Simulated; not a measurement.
# Ga4C: a trial structure relaxed, part 3 of 3

The task: take a trial cell of Ga4C to zero force and stress.

DFT PBE, scalar-relativistic, plane waves, PAW. Earlier steps stand in the parts before.

**5. Spin check on a coarse mesh**

The input, input.yaml:

```yaml
crystal:
  lattice:
    - [3.4288746727, -3.6417287917, 0.0]
    - [3.4288746727, 3.6417287917, 0.0]
    - [0.0, 0.0, 3.1738641079]
  atoms:
    - { symbol: Ga, position: [0.7054963523, 0.2945036477, 0.0] }
    - { symbol: Ga, position: [0.2187136595, 0.2187136595, 0.5] }
    - { symbol: Ga, position: [0.7812863405, 0.7812863405, 0.5] }
    - { symbol: Ga, position: [0.2945036477, 0.7054963523, 0.0] }
    - { symbol: C, position: [0.0, 0.0, 0.0], spin: 1.0 }
basis:
  ecutwfc: 420
kpoints:
  mp_grid: { grid: [4, 4, 6] }
hamiltonian:
  xc: pbe
scf:
  occupations: { method: gaussian, width: 0.1 }
  lower_state_search: "off"
output:
  forces: true
  stress: true
  eigenvalues: true
  populations: true
magnetization:
  spin_polarized: true
```

The run is started by

```console
$ dft run input.yaml --threads 1 --pin off --max-ram 2560MiB --backend cpu --events-out ev --progress --plain --runs-dir out
```

Standard output (excerpt; [...] marks lines left out):

```text
[...]
SCF converged after 14 iterations
Magnetization: -0.0000 μB (28.0000 up, 28.0000 down)
Absolute magnetization: 0.0000 μB (∫|ρ↑−ρ↓|, with the PAW one-centre terms)
Spin contamination: 0.0000 ħ² per cell (⟨S²⟩ above its minimum at these occupations)
[...]
        0.000000       0.236802       0.000000
        0.000000       0.000000      -0.277837
  P = ⅓ Tr σ = -0.0720 GPa (-0.720 kbar)
--- Band table (eV; the first three rows and the last of 56) ---
[...]
--- Löwdin populations: 5 sites ---
  site symbol       q [e]    m [muB]
     0     Ga     12.8500    -0.0000
     1     Ga     12.7533    -0.0000
     2     Ga     12.7533    -0.0000
     3     Ga     12.8500    -0.0000
     4      C      4.6930     0.0000
  spilling = 0.001797 (of n_electrons = 56.000000)
```

It took 31 s on 1 thread of Arm Neoverse N1, shared host; peak memory 0.4 GiB.

Site by site:

| atom | Löwdin electrons |
| --- | --- |
| Ga1 | 12.85 |
| Ga2 | 12.75 |
| Ga3 | 12.75 |
| Ga4 | 12.85 |
| C5 | 4.69 |

The same cell is solved with trial moments on C. The largest site moment that stays is 0.00 μB and the cell's total 0.00 μB. The workflow keeps spin only above 0.25 μB on a site, so the next run goes without spin.

**6. Relaxation on the finer mesh**

The end of the coarse run is made exact in the group found at a tolerance of 0.06 Å and reduced to its primitive cell.

The input, input.yaml:

```yaml
crystal:
  lattice:
    - [3.4288746727, -3.6417287917, 0.0]
    - [3.4288746727, 3.6417287917, 0.0]
    - [0.0, 0.0, 3.1738641079]
  atoms:
    - { symbol: Ga, position: [0.7054963523, 0.2945036477, 0.0] }
    - { symbol: Ga, position: [0.2187136595, 0.2187136595, 0.5] }
    - { symbol: Ga, position: [0.7812863405, 0.7812863405, 0.5] }
    - { symbol: Ga, position: [0.2945036477, 0.7054963523, 0.0] }
    - { symbol: C, position: [0.0, 0.0, 0.0] }
basis:
  ecutwfc: 420
kpoints:
  mp_grid: { grid: [8, 8, 12] }
hamiltonian:
  xc: pbe
scf:
  occupations: { method: gaussian, width: 0.1 }
output:
  forces: true
  stress: true
  eigenvalues: true
  write_density: true
  write_potential: true
  elf: true
  volumetric_format: npy
relax:
  adjacent_minimum: "off"
  f_tol: 0.01
  max_steps: 80
  cell: { stress_tol: 0.05 }
```

The run is started by

```console
$ dft run input.yaml --threads 1 --pin off --max-ram 2560MiB --backend cpu --events-out ev --progress --plain --runs-dir out
```

Standard output:

```text
Warning: RAYON_NUM_THREADS=1 ignored (pool sized by the plan → 1); use --threads N
Engine: dft, aarch64-unknown-linux-gnu
Pseudopotentials: kind: paw
Pseudopotential: Ga, paw, valence charge 13, recommended cutoff 420 eV (normal), Ga.paw
Pseudopotential: C, paw, valence charge 4, recommended cutoff 420 eV (normal), C.paw
Functional definition: PBE
  parameter kappa = 0.804
  parameter beta = 0.06672455060314922
  exchange = pbe_x(kappa = kappa, mu = beta*pi^2/3)
  correlation = pbe_c(beta = beta)
Crystal: 5 atoms, lattice volume = 79.264 Å³
Basis set: ecut = 420 eV, 1541 PW (Γ), exchange–correlation on 72×72×48 points (8 copies of the dense FFT grid, shifted against one another)
Bands: 34, of which v1, the nominal top of the filled ones, is band 28 counted from 1 (27 counted from 0)
Symmetry: 8 space group operations
Space group: Cmmm (ITA 65), of the structure as read, at distance tolerance 4.3e-5 Å
k-points: 147 of 768
Non-local potential: Ga, projectors of the file, l = 0: 2, l = 1: 2, l = 2: 3, l = 3: 1
Non-local potential: C, projectors of the file, l = 0: 2, l = 1: 2, l = 2: 1
PAW form: soft (Blöchl's): semilocal exchange-correlation on the pseudo side does not see the compensation charge
PAW one-centre angular grid: Ga, 590 points (default); XC on 64 Gauss nodes
PAW one-centre angular grid: C, 110 points (default); XC on 64 Gauss nodes
Initial density: superposition of atomic densities (neutral atoms: chi_scale 0, normalization atom), corrected by the library's trained network
Initial wavefunctions: pseudopotential atomic-orbital guess
Functional: x = pbe(κ = 0.804, μ = 0.2195149727645171), c = pbe(β = 0.06672455060314922)
SCF iter   1: F=—  HF=-15380.750646 eV  |F-HF|=—  |Δ(HF+E_count)|=         —  Δρ=3.18e-3  dr2=1.37e-2  ethr=1.77e-3  ⟨swp⟩=5.8  Hψ=18204  notcnv=0
preconditioner: auto → Kerker (q_TF=auto, 2.575 Å⁻¹)  [metal: Δε(μ)=0.004 eV  Ē_g=15.327 eV  σ=0.100 eV  W_gap=0.02  n_scr=22 (ndim 8)  ℏωp=31.2 eV  f_vac=0.000  D(μ)=1.38/eV (n_scr^D=6)]
SCF iter   2: F=—  HF=-15380.748797 eV  |F-HF|=—  |Δ(HF+E_count)|=   1.85e-3  Δρ=1.68e-3  dr2=3.57e-3  ethr=2.45e-5  ⟨swp⟩=1.9  Hψ=6698  notcnv=0
SCF iter   3: F=—  HF=-15380.748129 eV  |F-HF|=—  |Δ(HF+E_count)|=   6.69e-4  Δρ=6.26e-4  dr2=6.68e-4  ethr=6.37e-6  ⟨swp⟩=2.3  Hψ=5683  notcnv=0
SCF iter   4: F=—  HF=-15380.747975 eV  |F-HF|=—  |Δ(HF+E_count)|=   1.53e-4  Δρ=2.31e-4  dr2=4.74e-5  ethr=1.19e-6  ⟨swp⟩=2.0  Hψ=8931  notcnv=0
SCF iter   5: F=—  HF=-15380.747931 eV  |F-HF|=—  |Δ(HF+E_count)|=   4.38e-5  Δρ=1.17e-4  dr2=1.03e-5  ethr=8.47e-8  ⟨swp⟩=2.0  Hψ=8833  notcnv=0
SCF iter   6: F=—  HF=-15380.747931 eV  |F-HF|=—  |Δ(HF+E_count)|=   1.38e-7  Δρ=2.38e-5  dr2=6.37e-7  ethr=1.84e-8  ⟨swp⟩=3.0  Hψ=9021  notcnv=0
SCF iter   7: F=-15380.747931 eV  HF=-15380.747931 eV  |F-HF|=6.40e-8  |Δ(HF+E_count)|=   6.13e-8  Δρ=6.73e-6  dr2=4.57e-8  ethr=1.79e-10  ⟨swp⟩=11.4  Hψ=38424  notcnv=0
SCF 1 converged in 7 iterations: F = -15380.747931 eV  dr2 = 4.57e-8
relax step   1: F+E_penalty+E_count = -15380.74793118 eV  Δ(F+E_penalty+E_count) = +0.000e0 eV  max|allowed force component| = 1.824e-1 eV/Å  Δτ_max = 0.0000 Å  P = -0.019 GPa  Ω = 79.264 Å³  (7 SCF iters, dr2 threshold 1.00e-7 eV, accepted)
Crystal: 5 atoms, lattice volume = 78.373 Å³
Basis set: ecut = 420 eV, 1543 PW (Γ), exchange–correlation on 72×72×48 points (8 copies of the dense FFT grid, shifted against one another)
Initial density: handed on by an earlier stage of this run
Initial wavefunctions: those handed on with the density
iter 1 solved again at ethr=7.68e-6 eV; its pass at ethr=3.10e-3 eV (dr2=4.30e-3 eV) is discarded
SCF iter   1: F=—  HF=-15380.754564 eV  |F-HF|=—  |Δ(HF+E_count)|=         —  Δρ=3.51e-3  dr2=4.35e-3  ethr=7.68e-6  ⟨swp⟩=1.6  Hψ=28361  notcnv=0
preconditioner: auto → Kerker (q_TF=auto, 2.580 Å⁻¹)  [metal: Δε(μ)=0.006 eV  Ē_g=15.363 eV  σ=0.100 eV  W_gap=0.04  n_scr=22 (ndim 8)  ℏωp=31.4 eV  f_vac=0.000  D(μ)=1.42/eV (n_scr^D=8)]
SCF iter   2: F=—  HF=-15380.754206 eV  |F-HF|=—  |Δ(HF+E_count)|=   3.58e-4  Δρ=2.04e-3  dr2=1.81e-3  ethr=7.68e-6  ⟨swp⟩=1.0  Hψ=4998  notcnv=0
SCF iter   3: F=—  HF=-15380.754014 eV  |F-HF|=—  |Δ(HF+E_count)|=   1.91e-4  Δρ=3.32e-4  dr2=7.03e-5  ethr=3.23e-6  ⟨swp⟩=2.8  Hψ=8901  notcnv=0
SCF iter   4: F=—  HF=-15380.753978 eV  |F-HF|=—  |Δ(HF+E_count)|=   3.60e-5  Δρ=1.84e-4  dr2=1.91e-5  ethr=1.25e-7  ⟨swp⟩=2.0  Hψ=9006  notcnv=0
SCF iter   5: F=—  HF=-15380.753972 eV  |F-HF|=—  |Δ(HF+E_count)|=   6.96e-6  Δρ=5.90e-5  dr2=3.34e-6  ethr=3.42e-8  ⟨swp⟩=2.0  Hψ=8866  notcnv=0
SCF iter   6: F=-15380.753971 eV  HF=-15380.753971 eV  |F-HF|=2.58e-7  |Δ(HF+E_count)|=   5.71e-7  Δρ=1.46e-5  dr2=3.78e-7  ethr=8.93e-10  ⟨swp⟩=7.1  Hψ=36795  notcnv=0
SCF 2 converged in 6 iterations: F = -15380.753971 eV  dr2 = 3.78e-7
relax step   2: F+E_penalty+E_count = -15380.75397068 eV  Δ(F+E_penalty+E_count) = -6.040e-3 eV  max|allowed force component| = 9.687e-2 eV/Å  Δτ_max = 0.0513 Å  P = +0.200 GPa  Ω = 78.373 Å³  energy of the carried Pulay correction = +6.620e-4 eV  (6 SCF iters, dr2 threshold 5.00e-7 eV, accepted)
Crystal: 5 atoms, lattice volume = 78.692 Å³
Basis set: ecut = 420 eV, 1537 PW (Γ), exchange–correlation on 72×72×48 points (8 copies of the dense FFT grid, shifted against one another)
iter 1 solved again at ethr=1.37e-6 eV; its pass at ethr=3.10e-3 eV (dr2=7.69e-4 eV) is discarded
SCF iter   1: F=—  HF=-15380.758864 eV  |F-HF|=—  |Δ(HF+E_count)|=         —  Δρ=1.53e-3  dr2=7.64e-4  ethr=1.37e-6  ⟨swp⟩=2.1  Hψ=27213  notcnv=0
preconditioner: auto → Kerker (q_TF=auto, 2.578 Å⁻¹)  [metal: Δε(μ)=0.005 eV  Ē_g=15.357 eV  σ=0.100 eV  W_gap=0.03  n_scr=22 (ndim 8)  ℏωp=31.3 eV  f_vac=0.000  D(μ)=1.24/eV (n_scr^D=4)]
SCF iter   2: F=—  HF=-15380.758809 eV  |F-HF|=—  |Δ(HF+E_count)|=   5.55e-5  Δρ=8.86e-4  dr2=3.13e-4  ethr=1.36e-6  ⟨swp⟩=1.0  Hψ=4998  notcnv=0
SCF iter   3: F=—  HF=-15380.758785 eV  |F-HF|=—  |Δ(HF+E_count)|=   2.41e-5  Δρ=1.54e-4  dr2=1.50e-5  ethr=5.58e-7  ⟨swp⟩=2.7  Hψ=9295  notcnv=0
SCF iter   4: F=—  HF=-15380.758774 eV  |F-HF|=—  |Δ(HF+E_count)|=   1.08e-5  Δρ=9.41e-5  dr2=3.85e-6  ethr=2.69e-8  ⟨swp⟩=2.0  Hψ=9053  notcnv=0
SCF iter   5: F=-15380.758773 eV  HF=-15380.758773 eV  |F-HF|=1.03e-7  |Δ(HF+E_count)|=   5.46e-7  Δρ=1.53e-5  dr2=2.74e-7  ethr=8.93e-10  ⟨swp⟩=7.2  Hψ=37740  notcnv=0
SCF 3 converged in 5 iterations: F = -15380.758773 eV  dr2 = 2.74e-7
relax step   3: F+E_penalty+E_count = -15380.75877337 eV  Δ(F+E_penalty+E_count) = -4.803e-3 eV  max|allowed force component| = 7.582e-3 eV/Å  Δτ_max = 0.0208 Å  P = +0.067 GPa  Ω = 78.692 Å³  energy of the carried Pulay correction = +4.244e-4 eV  (5 SCF iters, dr2 threshold 5.00e-7 eV, accepted)
Crystal: 5 atoms, lattice volume = 78.740 Å³
Basis set: ecut = 420 eV, 1545 PW (Γ), exchange–correlation on 72×72×48 points (8 copies of the dense FFT grid, shifted against one another)
iter 1 solved again at ethr=1.20e-8 eV; its pass at ethr=3.10e-3 eV (dr2=6.73e-6 eV) is discarded
SCF iter   1: F=—  HF=-15380.758783 eV  |F-HF|=—  |Δ(HF+E_count)|=         —  Δρ=9.85e-5  dr2=7.02e-6  ethr=1.20e-8  ⟨swp⟩=3.0  Hψ=26292  notcnv=0
preconditioner: auto → Kerker (q_TF=auto, 2.578 Å⁻¹)  [metal: Δε(μ)=0.008 eV  Ē_g=15.350 eV  σ=0.100 eV  W_gap=0.05  n_scr=22 (ndim 8)  ℏωp=31.3 eV  f_vac=0.000  D(μ)=1.24/eV (n_scr^D=4)]
SCF iter   2: F=—  HF=-15380.758776 eV  |F-HF|=—  |Δ(HF+E_count)|=   6.86e-6  Δρ=4.75e-5  dr2=1.40e-6  ethr=1.20e-8  ⟨swp⟩=2.0  Hψ=5789  notcnv=0
SCF iter   3: F=—  HF=-15380.758776 eV  |F-HF|=—  |Δ(HF+E_count)|=   2.91e-7  Δρ=1.48e-5  dr2=2.16e-7  ethr=2.50e-9  ⟨swp⟩=2.0  Hψ=5878  notcnv=0
SCF iter   4: F=-15380.758775 eV  HF=-15380.758776 eV  |F-HF|=7.00e-8  |Δ(HF+E_count)|=   2.91e-8  Δρ=6.97e-6  dr2=2.67e-8  ethr=1.18e-10  ⟨swp⟩=8.6  Hψ=35702  notcnv=0
SCF 4 converged in 4 iterations: F = -15380.758775 eV  dr2 = 2.67e-8
relax step   4: F+E_penalty+E_count = -15380.75877549 eV  Δ(F+E_penalty+E_count) = -2.114e-6 eV  max|allowed force component| = 5.584e-3 eV/Å  Δτ_max = 0.0006 Å  P = +0.017 GPa  Ω = 78.740 Å³  energy of the carried Pulay correction = +3.881e-4 eV  (4 SCF iters, dr2 threshold 6.61e-8 eV, accepted)
Initial wavefunctions: pseudopotential atomic-orbital guess (no wavefunctions were taken with the density)
iter 1 solved again at ethr=1.24e-8 eV; its pass at ethr=3.10e-3 eV (dr2=6.94e-6 eV) is discarded
SCF iter   1: F=—  HF=-15380.758189 eV  |F-HF|=—  |Δ(HF+E_count)|=         —  Δρ=2.33e-4  dr2=1.00e-6  ethr=1.24e-8  ⟨swp⟩=3.1  Hψ=32581  notcnv=0
preconditioner: auto → Kerker (q_TF=auto, 2.578 Å⁻¹)  [metal: Δε(μ)=0.008 eV  Ē_g=15.350 eV  σ=0.100 eV  W_gap=0.04  n_scr=22 (ndim 8)  ℏωp=31.3 eV  f_vac=0.000  D(μ)=1.24/eV (n_scr^D=4)]
SCF iter   2: F=—  HF=-15380.758348 eV  |F-HF|=—  |Δ(HF+E_count)|=   1.58e-4  Δρ=1.18e-4  dr2=2.80e-7  ethr=1.79e-9  ⟨swp⟩=1.0  Hψ=4998  notcnv=0
SCF iter   3: F=—  HF=-15380.758405 eV  |F-HF|=—  |Δ(HF+E_count)|=   5.71e-5  Δρ=1.98e-6  dr2=2.57e-9  ethr=5.00e-10  ⟨swp⟩=1.0  Hψ=5025  notcnv=0
SCF iter   4: F=—  HF=-15380.758405 eV  |F-HF|=—  |Δ(HF+E_count)|=   6.21e-9  Δρ=1.53e-6  dr2=1.44e-9  ethr=4.58e-12  ⟨swp⟩=2.0  Hψ=9110  notcnv=0
SCF iter   5: F=—  HF=-15380.758405 eV  |F-HF|=—  |Δ(HF+E_count)|=   3.88e-9  Δρ=4.64e-7  dr2=2.78e-10  ethr=2.57e-12  ⟨swp⟩=2.3  Hψ=9386  notcnv=0
SCF iter   6: F=-15380.758405 eV  HF=-15380.758405 eV  |F-HF|=3.64e-12  |Δ(HF+E_count)|=  1.42e-10  Δρ=1.02e-7  dr2=1.82e-11  ethr=1.00e-12  ⟨swp⟩=3.9  Hψ=24745  notcnv=0
SCF 5 converged in 6 iterations: F = -15380.758405 eV  dr2 = 1.82e-11
relax step   5: F+E_penalty+E_count = -15380.75840507 eV  Δ(F+E_penalty+E_count) = +3.704e-4 eV  max|allowed force component| = 5.585e-3 eV/Å  Δτ_max = 0.0000 Å  P = +0.014 GPa  Ω = 78.740 Å³  stress off target by 4.78e-2 GPa  SCF on the basis re-selected at this cell (its energy is not comparable with the rows above)  (6 SCF iters)
basis re-selected at this cell: Δ(F+E_penalty+E_count) = +3.704e-4 eV, ΔP = -0.003 GPa vs the last step (what re-selecting the basis moved, of the pressure what is left beyond the Pulay correction that the steps carried, after the strain that the cell walked since its last selection, with what the two solves' SCF thresholds leave and, on support functions, any second-order correction that the steps lacked; it is no measure of the basis error at this ecutwfc). This SCF's stress stands 4.78e-2 GPa from its target on what of the cell is left free (relax.cell.stress_tol is 5.00e-2 GPa) and its largest allowed force component is 5.59e-3 eV/Å (relax.f_tol is 1.00e-2 eV/Å): within both
SCF converged after 6 iterations
Free energy (F): -15380.758405 eV
Harris-Foulkes:  -15380.758405 eV  (|F-HF|=3.64e-12)
Internal energy: -15380.752199 eV  (E = F + TS)
E sigma→0 (E₀):  -15380.755302 eV
Entropy (-TS):   -0.006206 eV (-1.241 meV/atom)
Fermi energy:    10.341537 eV
--- Per-component energies (eV) ---
  E_band       = -98.950337
  E_kinetic    = 545.644315
  E_local      = -7156.054226  (includes V_loc(G=0)·N_el)
  E_nonlocal   = 1721.892008
  E_hartree    = 3360.705419
  E_xc         = -324.099947
  E_vxc        = -290.667552  (∫ρ·V_xc dr)
  E_paw        = -8048.192153  (= ΣΔE_a)
  E_vpaw       = -1641.175282  (= ΣTr[D̂ρ^β])
  E_aug_tail   = -0.000443  (compensation charges beyond the density's cutoff)
  E_ewald      = -5480.647173
  E_smearing   = -0.006206  (= −TS)
  E_closure    = -0.000000  (closes the sum)
  Σ components = -15380.758405   (vs F -15380.758405, Δ=0.00e0)
--- Forces (eV/Å), atoms counted from 1 ---
  atom   1  Ga    -0.00000000    -0.00117810     0.00000000
  atom   2  Ga     0.00558537     0.00000000     0.00000000
  atom   3  Ga    -0.00558537    -0.00000000     0.00000000
  atom   4  Ga     0.00000000     0.00117810     0.00000000
  atom   5  C     -0.00000000     0.00000000     0.00000000
  max |Σ_I F_I| component: 2.78e-17 eV/Å
--- Stress (GPa, compression-positive) ---
        0.021966       0.000000      -0.000000
        0.000000      -0.026753       0.000000
       -0.000000       0.000000       0.047777
  P = ⅓ Tr σ = 0.0143 GPa (0.143 kbar)
--- Band table (eV; the first three rows and the last of 147) ---
  k-point 0: bands = ["-4.9591", "-4.7176", "-4.6951", "-4.6764", "-4.6524", "-4.6459", "-4.6022", "-4.6004", "-4.5679", "-4.5364", "-4.5073", "-4.5048", "-4.5029", "-4.4670", "-4.4010", "-4.3691", "-4.3686", "-4.3653", "-4.3614", "-4.3504", "-2.8834", "2.3505", "3.7384", "3.8189", "6.5895", "8.9488", "9.0449", "9.3143", "10.4587", "11.4005", "15.6661", "15.6973", "16.3141", "16.8482"]
  k-point 1: bands = ["-4.9534", "-4.7098", "-4.6859", "-4.6721", "-4.6492", "-4.6432", "-4.6045", "-4.5934", "-4.5739", "-4.5331", "-4.5053", "-4.5027", "-4.4997", "-4.4693", "-4.4014", "-4.3875", "-4.3812", "-4.3733", "-4.3562", "-4.3558", "-2.7904", "2.4515", "3.8278", "3.8969", "6.7076", "8.2569", "9.0385", "9.4018", "10.6819", "11.7162", "14.5523", "15.7033", "15.8354", "16.2057"]
  k-point 2: bands = ["-4.9410", "-4.6871", "-4.6632", "-4.6584", "-4.6550", "-4.6191", "-4.6093", "-4.5874", "-4.5763", "-4.5249", "-4.5153", "-4.4991", "-4.4908", "-4.4669", "-4.4219", "-4.4162", "-4.4083", "-4.3839", "-4.3653", "-4.3589", "-2.5158", "2.7428", "4.0971", "4.1265", "6.8547", "7.0592", "9.2992", "9.6316", "10.9634", "12.0973", "13.0619", "14.0785", "14.6162", "17.2505"]
  k-point 146: bands = ["-5.0014", "-4.7235", "-4.7093", "-4.6963", "-4.6815", "-4.6714", "-4.6691", "-4.6656", "-4.5247", "-4.5120", "-4.4941", "-4.4616", "-4.4514", "-4.4304", "-4.3770", "-4.3520", "-4.3512", "-4.3486", "-4.3449", "-4.3316", "-0.0120", "3.2174", "4.5058", "5.1478", "5.4436", "6.1962", "6.5288", "6.8533", "11.4867", "12.3250", "14.3150", "14.3685", "16.3484", "16.6131"]
--- Relaxed structure (4 steps of the walk, 4 accepted, 1 SCFs on fresh bases) ---
  F+E_penalty+E_count = -15380.75840507 eV   max|allowed force component| = 5.585e-3 eV/Å   (the final SCF, on the basis selected at the relaxed cell)
  cell:  # Å, volume = 78.7403 Å³
    - [3.450031724781383, -3.595638526603525, 0.0]
    - [3.450031724781383, 3.595638526603525, 0.0]
    - [0.0, 0.0, 3.1737170990049846]
  atoms:
    - { symbol: Ga, position: [0.7012286494298158, 0.2987713505701842, 0.0] }
    - { symbol: Ga, position: [0.21858903618360662, 0.21858903618360662, 0.5] }
    - { symbol: Ga, position: [0.7814109638163934, 0.7814109638163934, 0.5] }
    - { symbol: Ga, position: [0.2987713505701842, 0.7012286494298158, 0.0] }
    - { symbol: C, position: [-4.7429650073726847e-20, -4.7429650073726847e-20, 0.0] }
```

It took 4.1 min on 1 thread of Arm Neoverse N1, shared host; peak memory 0.56 GiB.

Relaxation path:

```
step  E - E(step 1) (eV/cell)  largest force component (eV/Å)  pressure (GPa)  volume (Å³)
   1                   0.0000                          0.1824           -0.02        79.26
   2                  -0.0060                          0.0969            0.20        78.37
   3                  -0.0108                          0.0076            0.07        78.69
   4                  -0.0108                          0.0056            0.02        78.74
   5                  -0.0105                          0.0056            0.01        78.74
```

Step 1 is the start. Step 5 repeats the geometry before it on a plane-wave basis chosen anew for that cell, so its energy need not be comparable with the rows above.

Lengths and angles in the start's conventional setting:

|  | before | after | change |
| --- | --- | --- | --- |
| a (Å) | 6.858 | 6.900 | +0.6 % |
| b (Å) | 7.283 | 7.191 | -1.3 % |
| c (Å) | 3.174 | 3.174 | 0.0 % |
| volume (Å³/atom) | 15.85 | 15.75 | -0.7 % |
| shortest distance (Å) | 2.145 | 2.149 | +0.2 % |
| space group (0.01 Å) | Cmmm | Cmmm | same |

The run keeps the 8 symmetry operations of the start, so it could not have lowered the symmetry.

Axes a, b and c in the maps are those of this run's conventional cell (a, b, c = 6.900, 7.191, 3.174 Å).

Density in a lattice plane of the grid's cell (edges 6.90 and 7.19 Å, at 0.000 of the third edge), which holds Ga and C.

Values in e/Å³, 12 rows by 12 columns:
```
 1.12  0.60  0.18  0.10  0.16  0.32  0.57  0.32  0.16  0.10  0.18  0.60
 0.53  0.30  0.11  0.09  0.21  1.99 26.96  1.99  0.21  0.09  0.11  0.30
14.07  1.37  0.18  0.08  0.18  1.37 14.07  1.37  0.18  0.08  0.18  1.37
26.96  1.99  0.21  0.09  0.11  0.30  0.53  0.30  0.11  0.09  0.21  1.99
 0.57  0.32  0.16  0.10  0.18  0.60  1.12  0.60  0.18  0.10  0.16  0.32
 0.19  0.16  0.10  0.11  0.27  1.14  1.60  1.14  0.27  0.11  0.10  0.16
 0.57  0.32  0.16  0.10  0.18  0.60  1.12  0.60  0.18  0.10  0.16  0.32
26.96  1.99  0.21  0.09  0.11  0.30  0.53  0.30  0.11  0.09  0.21  1.99
14.07  1.37  0.18  0.08  0.18  1.37 14.07  1.37  0.18  0.08  0.18  1.37
 0.53  0.30  0.11  0.09  0.21  1.99 26.96  1.99  0.21  0.09  0.11  0.30
 1.12  0.60  0.18  0.10  0.16  0.32  0.57  0.32  0.16  0.10  0.18  0.60
 1.60  1.14  0.27  0.11  0.10  0.16  0.19  0.16  0.10  0.11  0.27  1.14
```
Columns run along the first of these edges and rows up along the second, over one cell in 12 and 12 even steps from the bottom left corner. Atoms in the plane (fractional): Ga at (0.00, 0.30), Ga at (0.50, 0.80), Ga at (0.00, 0.70), Ga at (0.50, 0.20), C at (0.00, 0.00), C at (0.50, 0.50).

ELF in the same plane.

Ten even steps from '0' (0.01) to '9' (0.76):
```
579852123444444432125897
998631124443334442113689
555321134321112343112355
223221133311411333112232
002332123320002332123320
411333112232223221133311
112343112355555321134321
334442113689998631124443
444432125897579852123444
443321125993039952112334
444432125897579852123444
334442113689998631124443
112343112355555321134321
411333112232223221133311
002332123320002332123320
223221133311411333112232
555321134321112343112355
998631124443334442113689
579852123444444432125897
039952112334443321125993
```
Columns run along the first of these edges and rows up along the second, over one cell in 24 and 20 even steps from the bottom left corner. Atoms in the plane (fractional): Ga at (0.00, 0.30), Ga at (0.50, 0.80), Ga at (0.00, 0.70), Ga at (0.50, 0.20), C at (0.00, 0.00), C at (0.50, 0.50).

Both are smooth fields of the valence electrons: close to the nuclei they are not physical.

Maxima of ELF outside the ion cores: 0.81 in the shell around C, 0.7 Å from C; 0.49 beside Ga, off the lines to its neighbours, 1.4 Å from Ga.

**7. Summary of results**

What follows sums up all 3 parts. Changes of volume or cell count from the first structure of part 1.

```
                              quantity                                                                      value
symmetry at the end (tolerance 0.05 Å)                                                  space group Cmmm (No. 65)
                     conventional cell  a = 6.900 Å, b = 7.191 Å, c = 3.174 Å, α = 90.00°, β = 90.00°, γ = 90.00°
                                volume                                                              15.75 Å³/atom
              energy over the elements                                                              +0.45 eV/atom
                       gap on the mesh                                                               none (metal)
```

What this shows: The space group Cmmm (No. 65) is kept, and the volume per atom shrinks by 6.6 % from the first guess. With a positive formation energy it can't be a ground state. No finished test with a distortion of lower symmetry is shown, so the end may be a saddle point. Other magnetic orders were not searched.
